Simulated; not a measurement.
# C2H6SSi: single points with varied inputs

Aim: run C2H6SSi under a spread of inputs, and see what each costs and gives.

Method: the settings change from run to run; program: unnamed code, Gaussian basis.

## Step 1: The molecule

An earlier PBE0-D4 in a triple-zeta def2 set relaxation fixed the geometry.

SMILES `CC[Si]S`, 10 atoms, charge 0, spin multiplicity 1.

Atoms are counted from 1 here; the program's logs count them from 0.

Bond lengths: C1–C2 1.525 Å, C1–H5 1.093 Å, C1–H6 1.093 Å, C1–H7 1.093 Å, C2–Si3 1.909 Å, C2–H8 1.098 Å, C2–H9 1.098 Å, Si3–S4 2.136 Å, S4–H10 1.348 Å. Angles: C2–C1–H5 111.8°, C2–C1–H6 111.4°, C2–C1–H7 111.4°, H5–C1–H6 107.4°, H5–C1–H7 107.5°, H6–C1–H7 107.0°, C1–C2–Si3 113.6°, C1–C2–H8 110.9°, C1–C2–H9 110.9°, Si3–C2–H8 107.5°, Si3–C2–H9 107.8°, H8–C2–H9 105.7°, C2–Si3–S4 99.6°, Si3–S4–H10 100.8°.

Geometry (Å):

```
atom    x (Å)    y (Å)    z (Å)
  C1   0.5042   1.4306   0.0567
  C2  -0.1550   0.0596  -0.0451
 Si3   1.0149  -1.3864   0.3845
  S4  -0.3174  -3.0276   0.0794
  H5  -0.1934   2.2355  -0.1888
  H6   1.3557   1.5159  -0.6236
  H7   0.8806   1.6192   1.0656
  H8  -1.0229  -0.0080   0.6242
  H9  -0.5461  -0.1133  -1.0561
 H10  -1.4376  -2.3765  -0.2938
```

## Step 2: PBE0/pcseg-2

Options: atoms shaken by 0.15 Å, D4 dispersion.

Contents of in.yaml:

```yaml
crystal:
  periodic: [false, false, false]
  atoms:
    - {symbol: C, position_ang: [0.494900, 1.515596, 0.150037]}
    - {symbol: C, position_ang: [-0.431083, -0.133345, -0.105513]}
    - {symbol: Si, position_ang: [1.104950, -1.578596, 0.411670]}
    - {symbol: S, position_ang: [-0.464334, -3.052256, 0.129502]}
    - {symbol: H, position_ang: [-0.286446, 2.152390, -0.246769]}
    - {symbol: H, position_ang: [1.324670, 1.427410, -0.492440]}
    - {symbol: H, position_ang: [0.600451, 1.740166, 1.083708]}
    - {symbol: H, position_ang: [-0.906971, -0.136085, 0.681930]}
    - {symbol: H, position_ang: [-0.586876, -0.074645, -0.672388]}
    - {symbol: H, position_ang: [-1.583889, -2.420650, -0.110234]}
basis:
  gaussian: {orbitals: pcseg-2}
hamiltonian: {xc: {name: PBE0}, dispersion: d4}
output: {forces: true}
```

The run is started by

```bash
> dft run in.yaml --threads 2 --pin off --events-out ev --progress --plain --max-ram 32768MiB --backend cpu
```

Log (excerpt; [...] marks lines left out):

```text
Functional definition: PBE0
  name "PBE0"
  cite "Adamo & Barone, J. Chem. Phys. 110, 6158 (1999) doi:10.1063/1.478522"
  cite "Perdew, Burke & Ernzerhof, Phys. Rev. Lett. 77, 3865 (1996) doi:10.1103/PhysRevLett.77.3865"
  parent pbe
[...]
1206 factors; their error is unknown
[...]
mean field -20860.08304687 eV, -766.5939125004 hartree, gradient 3.3e-5 eV, S^2 0.000000; 0 other end points of the search recorded, 0 dependent functions left out
[...]
reference -20860.08308385 eV, -766.5939138594 hartree; 24, 24 occupied and 188, 188 virtual orbitals, 1206 factors
Total energy: -20860.28012243 eV, -766.6011548936 hartree
Atom 0 at     0.494900     1.515596     0.150037 Å, force    -4.228547    -4.102173    -5.876979 eV/Å
Atom 1 at    -0.431083    -0.133345    -0.105513 Å, force    34.865077    -6.349166    84.350387 eV/Å
Atom 2 at     1.104950    -1.578596     0.411670 Å, force    -2.905376     1.118327    -1.192599 eV/Å
Atom 3 at    -0.464334    -3.052256     0.129502 Å, force     1.556494    -1.324514     0.524170 eV/Å
Atom 4 at    -0.286446     2.152390    -0.246769 Å, force     0.207392     0.456730    -0.352971 eV/Å
Atom 5 at     1.324670     1.427410    -0.492440 Å, force     1.104862     0.275921    -0.379023 eV/Å
Atom 6 at     0.600451     1.740166     1.083708 Å, force     1.194281     0.890910     5.689663 eV/Å
Atom 7 at    -0.906971    -0.136085     0.681930 Å, force    -5.588814    -0.276332     6.915311 eV/Å
Atom 8 at    -0.586876    -0.074645    -0.672388 Å, force   -25.499993     8.444831   -89.414915 eV/Å
Atom 9 at    -1.583889    -2.420650    -0.110234 Å, force    -0.705377     0.865465    -0.263044 eV/Å
Dipole moment:    -0.059806     0.266993     0.013072 e Å
```

It took 8 s on 2 threads, shared host; peak memory 0.53 GiB.

Largest force 93.363 eV/Å, dipole 1.32 D.

## Step 3: r2SCAN0/def2-SVPD

Options: atoms shaken by 0.03 Å.

Contents of in.yaml:

```yaml
crystal:
  periodic: [false, false, false]
  atoms:
    - {symbol: C, position_ang: [0.492891, 1.405845, 0.010969]}
    - {symbol: C, position_ang: [-0.185866, 0.043665, -0.040815]}
    - {symbol: Si, position_ang: [0.938442, -1.405617, 0.396237]}
    - {symbol: S, position_ang: [-0.305271, -3.036404, 0.103103]}
    - {symbol: H, position_ang: [-0.230462, 2.205487, -0.201211]}
    - {symbol: H, position_ang: [1.352439, 1.506588, -0.629679]}
    - {symbol: H, position_ang: [0.859341, 1.606471, 1.032754]}
    - {symbol: H, position_ang: [-1.021346, -0.006653, 0.651421]}
    - {symbol: H, position_ang: [-0.575198, -0.157387, -1.022832]}
    - {symbol: H, position_ang: [-1.403861, -2.366278, -0.331148]}
basis:
  gaussian: {orbitals: def2-SVPD}
hamiltonian: {xc: {name: r2SCAN0}}
output: {forces: true}
```

Same command.

Log (excerpt; [...] marks lines left out):

```text
Functional definition: r2SCAN0
  name "r2SCAN0"
  cite "Bursch, Neugebauer, Ehlert & Grimme, J. Chem. Phys. 156, 134105 (2022) doi:10.1063/5.0086040"
  cite "Furness, Kaplan, Ning, Perdew & Sun, J. Phys. Chem. Lett. 11, 8208 (2020) doi:10.1021/acs.jpclett.0c02405"
  cite "Furness, Kaplan, Ning, Perdew & Sun, J. Phys. Chem. Lett. 11, 9248 (2020) doi:10.1021/acs.jpclett.0c03077"
  parent r2scan
[...]
1242 factors; their error is unknown
[...]
mean field -20874.12370140 eV, -767.1098970372 hartree, gradient 3.1e-5 eV, S^2 0.000000; 0 other end points of the search recorded, 0 dependent functions left out
[...]
reference -20874.12371489 eV, -767.1098975331 hartree; 24, 24 occupied and 115, 115 virtual orbitals, 1242 factors
Total energy: -20874.12371489 eV, -767.1098975331 hartree
Atom 0 at     0.492891     1.405845     0.010969 Å, force    -0.647827     0.219475     1.166561 eV/Å
Atom 1 at    -0.185866     0.043665    -0.040815 Å, force     0.643614     0.171155     0.152756 eV/Å
Atom 2 at     0.938442    -1.405617     0.396237 Å, force     1.468227     0.672511     0.460598 eV/Å
Atom 3 at    -0.305271    -3.036404     0.103103 Å, force    -1.021442    -0.644221    -0.319800 eV/Å
Atom 4 at    -0.230462     2.205487    -0.201211 Å, force     0.192760    -0.038525    -0.175231 eV/Å
Atom 5 at     1.352439     1.506588    -0.629679 Å, force     0.351714    -0.055811    -0.569581 eV/Å
Atom 6 at     0.859341     1.606471     1.032754 Å, force    -0.047187    -0.052587    -0.198790 eV/Å
Atom 7 at    -1.021346    -0.006653     0.651421 Å, force    -0.457495     0.082191     0.243615 eV/Å
Atom 8 at    -0.575198    -0.157387    -1.022832 Å, force    -0.476931    -0.096962    -0.806489 eV/Å
Atom 9 at    -1.403861    -2.366278    -0.331148 Å, force    -0.005433    -0.257225     0.046361 eV/Å
Dipole moment:    -0.327311     0.320411    -0.126647 e Å
```

Run time: 7.5 s. Hardware: 2 threads, shared host.

Largest force 1.679 eV/Å, dipole 2.28 D.

## Step 4: B3LYP/aug-cc-pVDZ

Options: a point charge of 2.00 e beside it, D3(BJ) with three-body dispersion, the search for lower states set to light.

Contents of in.yaml:

```yaml
crystal:
  periodic: [false, false, false]
  atoms:
    - {symbol: C, position_ang: [0.504179, 1.430569, 0.056699]}
    - {symbol: C, position_ang: [-0.155016, 0.059626, -0.045087]}
    - {symbol: Si, position_ang: [1.014937, -1.386412, 0.384528]}
    - {symbol: S, position_ang: [-0.317411, -3.027579, 0.079376]}
    - {symbol: H, position_ang: [-0.193374, 2.235483, -0.188755]}
    - {symbol: H, position_ang: [1.355681, 1.515884, -0.623593]}
    - {symbol: H, position_ang: [0.880626, 1.619150, 1.065611]}
    - {symbol: H, position_ang: [-1.022855, -0.008017, 0.624187]}
    - {symbol: H, position_ang: [-0.546071, -0.113304, -1.056134]}
    - {symbol: H, position_ang: [-1.437598, -2.376501, -0.293831]}
basis:
  gaussian: {orbitals: aug-cc-pVDZ, point_charges: [{charge: 2.00, position_ang: [4.188, -0.486, -0.121]}]}
hamiltonian: {xc: {name: B3LYP}, dispersion: d3bjatm}
scf: {lower_state_search: light}
```

The command is unchanged.

Log (excerpt; [...] marks lines left out):

```text
Functional definition: B3LYP
  name "B3LYP"
  cite "Stephens, Devlin, Chabalowski & Frisch, J. Phys. Chem. 98, 11623 (1994) doi:10.1021/j100096a001"
  cite "Becke, Phys. Rev. A 38, 3098 (1988) doi:10.1103/PhysRevA.38.3098"
  cite "Lee, Yang & Parr, Phys. Rev. B 37, 785 (1988) doi:10.1103/PhysRevB.37.785"
  cite "Vosko, Wilk & Nusair, Can. J. Phys. 58, 1200 (1980) doi:10.1139/p80-159"
[...]
1535 factors; their error is unknown
[...]
mean field -20891.18981696 eV, -767.7370652163 hartree, gradient 7.8e-5 eV, S^2 0.000000; 0 other end points of the search recorded, 0 dependent functions left out
reference -20891.19021759 eV, -767.7370799391 hartree; 24, 24 occupied and 130, 130 virtual orbitals, 1535 factors
Total energy: -20891.62945515 eV, -767.7532216216 hartree
```

It took 6.5 s on 2 threads, shared host.

## Step 5: r2SCAN0/cc-pVTZ

Options: atoms shaken by 0.08 Å, the search for lower states set to light.

Contents of in.yaml:

```yaml
crystal:
  periodic: [false, false, false]
  atoms:
    - {symbol: C, position_ang: [0.443275, 1.468902, -0.065158]}
    - {symbol: C, position_ang: [-0.279445, 0.038181, -0.264885]}
    - {symbol: Si, position_ang: [0.874212, -1.332246, 0.284696]}
    - {symbol: S, position_ang: [-0.343725, -2.994447, 0.288909]}
    - {symbol: H, position_ang: [-0.199483, 2.161549, -0.081541]}
    - {symbol: H, position_ang: [1.438470, 1.417522, -0.563946]}
    - {symbol: H, position_ang: [0.845588, 1.543656, 1.165026]}
    - {symbol: H, position_ang: [-1.118514, -0.021671, 0.459834]}
    - {symbol: H, position_ang: [-0.499231, -0.166096, -1.106505]}
    - {symbol: H, position_ang: [-1.488900, -2.400842, -0.262915]}
basis:
  gaussian: {orbitals: cc-pVTZ}
hamiltonian: {xc: {name: r2SCAN0}}
scf: {lower_state_search: light}
output: {forces: true}
```

Launched as before.

Log (excerpt; [...] marks lines left out):

```text
Functional definition: r2SCAN0
  name "r2SCAN0"
  cite "Bursch, Neugebauer, Ehlert & Grimme, J. Chem. Phys. 156, 134105 (2022) doi:10.1063/5.0086040"
  cite "Furness, Kaplan, Ning, Perdew & Sun, J. Phys. Chem. Lett. 11, 8208 (2020) doi:10.1021/acs.jpclett.0c02405"
  cite "Furness, Kaplan, Ning, Perdew & Sun, J. Phys. Chem. Lett. 11, 9248 (2020) doi:10.1021/acs.jpclett.0c03077"
  parent r2scan
[...]
1274 factors; their error is unknown
[...]
mean field -20880.52293072 eV, -767.3450643771 hartree, gradient 2.2e-5 eV, S^2 0.000000; 0 other end points of the search recorded, 0 dependent functions left out
[...]
reference -20880.52293942 eV, -767.3450646968 hartree; 24, 24 occupied and 188, 188 virtual orbitals, 1274 factors
Total energy: -20880.52293942 eV, -767.3450646968 hartree
Atom 0 at     0.443275     1.468902    -0.065158 Å, force     5.951065    -7.817270     4.206003 eV/Å
Atom 1 at    -0.279445     0.038181    -0.264885 Å, force     3.492424     3.933194    12.264953 eV/Å
Atom 2 at     0.874212    -1.332246     0.284696 Å, force     1.611303     0.616755     0.524866 eV/Å
Atom 3 at    -0.343725    -2.994447     0.288909 Å, force    -1.902709    -0.242630    -0.735827 eV/Å
Atom 4 at    -0.199483     2.161549    -0.081541 Å, force    -4.259587     5.767955    -1.220406 eV/Å
Atom 5 at     1.438470     1.417522    -0.563946 Å, force    -1.278828     1.002111    -0.176964 eV/Å
Atom 6 at     0.845588     1.543656     1.165026 Å, force    -1.219245    -0.495464    -3.400657 eV/Å
Atom 7 at    -1.118514    -0.021671     0.459834 Å, force     0.171915     0.041217    -0.807603 eV/Å
Atom 8 at    -0.499231    -0.166096    -1.106505 Å, force    -3.445680    -2.102433   -11.240096 eV/Å
Atom 9 at    -1.488900    -2.400842    -0.262915 Å, force     0.879342    -0.703435     0.585732 eV/Å
Dipole moment:    -0.339176     0.275934    -0.169699 e Å
```

It took 9.6 s on 2 threads, shared host; peak memory 0.59 GiB.

Largest force 13.345 eV/Å, dipole 2.25 D.

## Step 6: revPBE/cc-pVTZ

Set apart from the defaults: density fitting with cc-pVTZ-jkfit, a point charge of 1.00 e beside it, D3(BJ) with three-body dispersion.

Contents of in.yaml:

```yaml
crystal:
  periodic: [false, false, false]
  atoms:
    - {symbol: C, position_ang: [0.504179, 1.430569, 0.056699]}
    - {symbol: C, position_ang: [-0.155016, 0.059626, -0.045087]}
    - {symbol: Si, position_ang: [1.014937, -1.386412, 0.384528]}
    - {symbol: S, position_ang: [-0.317411, -3.027579, 0.079376]}
    - {symbol: H, position_ang: [-0.193374, 2.235483, -0.188755]}
    - {symbol: H, position_ang: [1.355681, 1.515884, -0.623593]}
    - {symbol: H, position_ang: [0.880626, 1.619150, 1.065611]}
    - {symbol: H, position_ang: [-1.022855, -0.008017, 0.624187]}
    - {symbol: H, position_ang: [-0.546071, -0.113304, -1.056134]}
    - {symbol: H, position_ang: [-1.437598, -2.376501, -0.293831]}
basis:
  gaussian: {orbitals: cc-pVTZ, fitting: {mean_field: cc-pVTZ-jkfit}, point_charges: [{charge: 1.00, position_ang: [6.295, -0.289, 0.898]}]}
hamiltonian: {xc: {name: revPBE}, dispersion: d3bjatm}
output: {forces: true}
```

Launched as before.

Log (excerpt; [...] marks lines left out):

```text
Functional definition: revPBE
  name "revPBE"
  cite "Zhang & Yang, Phys. Rev. Lett. 80, 890 (1998) doi:10.1103/PhysRevLett.80.890"
  cite "Perdew, Burke & Ernzerhof, Phys. Rev. Lett. 77, 3865 (1996) doi:10.1103/PhysRevLett.77.3865"
[...]
580 factors; integrals over basis functions are off by at most 7.1e-1 eV
[...]
mean field -20882.18346553 eV, -767.4060879060 hartree, gradient 7.4e-5 eV, S^2 0.000000; 0 other end points of the search recorded, 0 dependent functions left out
[...]
reference -20882.18351392 eV, -767.4060896842 hartree; 24, 24 occupied and 188, 188 virtual orbitals, 580 factors
Total energy: -20882.78667375 eV, -767.4282553991 hartree
Atom 0 at     0.504179     1.430569     0.056699 Å, force     0.025114     0.147374     0.019251 eV/Å
Atom 1 at    -0.155016     0.059626    -0.045087 Å, force    -0.047925     0.023539     0.007157 eV/Å
Atom 2 at     1.014937    -1.386412     0.384528 Å, force     0.234553    -0.044480     0.014989 eV/Å
Atom 3 at    -0.317411    -3.027579     0.079376 Å, force     0.235418    -0.477614     0.097618 eV/Å
Atom 4 at    -0.193374     2.235483    -0.188755 Å, force    -0.116164     0.166728    -0.046816 eV/Å
Atom 5 at     1.355681     1.515884    -0.623593 Å, force     0.182587     0.032360    -0.194175 eV/Å
Atom 6 at     0.880626     1.619150     1.065611 Å, force     0.053595     0.057040     0.241581 eV/Å
Atom 7 at    -1.022855    -0.008017     0.624187 Å, force    -0.150366    -0.010879     0.109914 eV/Å
Atom 8 at    -0.546071    -0.113304    -1.056134 Å, force    -0.068480    -0.042339    -0.172406 eV/Å
Atom 9 at    -1.437598    -2.376501    -0.293831 Å, force    -0.253740     0.189878    -0.077341 eV/Å
Dipole moment:    -0.567279     0.252662    -0.139833 e Å
```

It took 3.8 s on 2 threads, shared host.

Largest force 0.541 eV/Å, dipole 3.06 D.

[end of part 1 of 2]
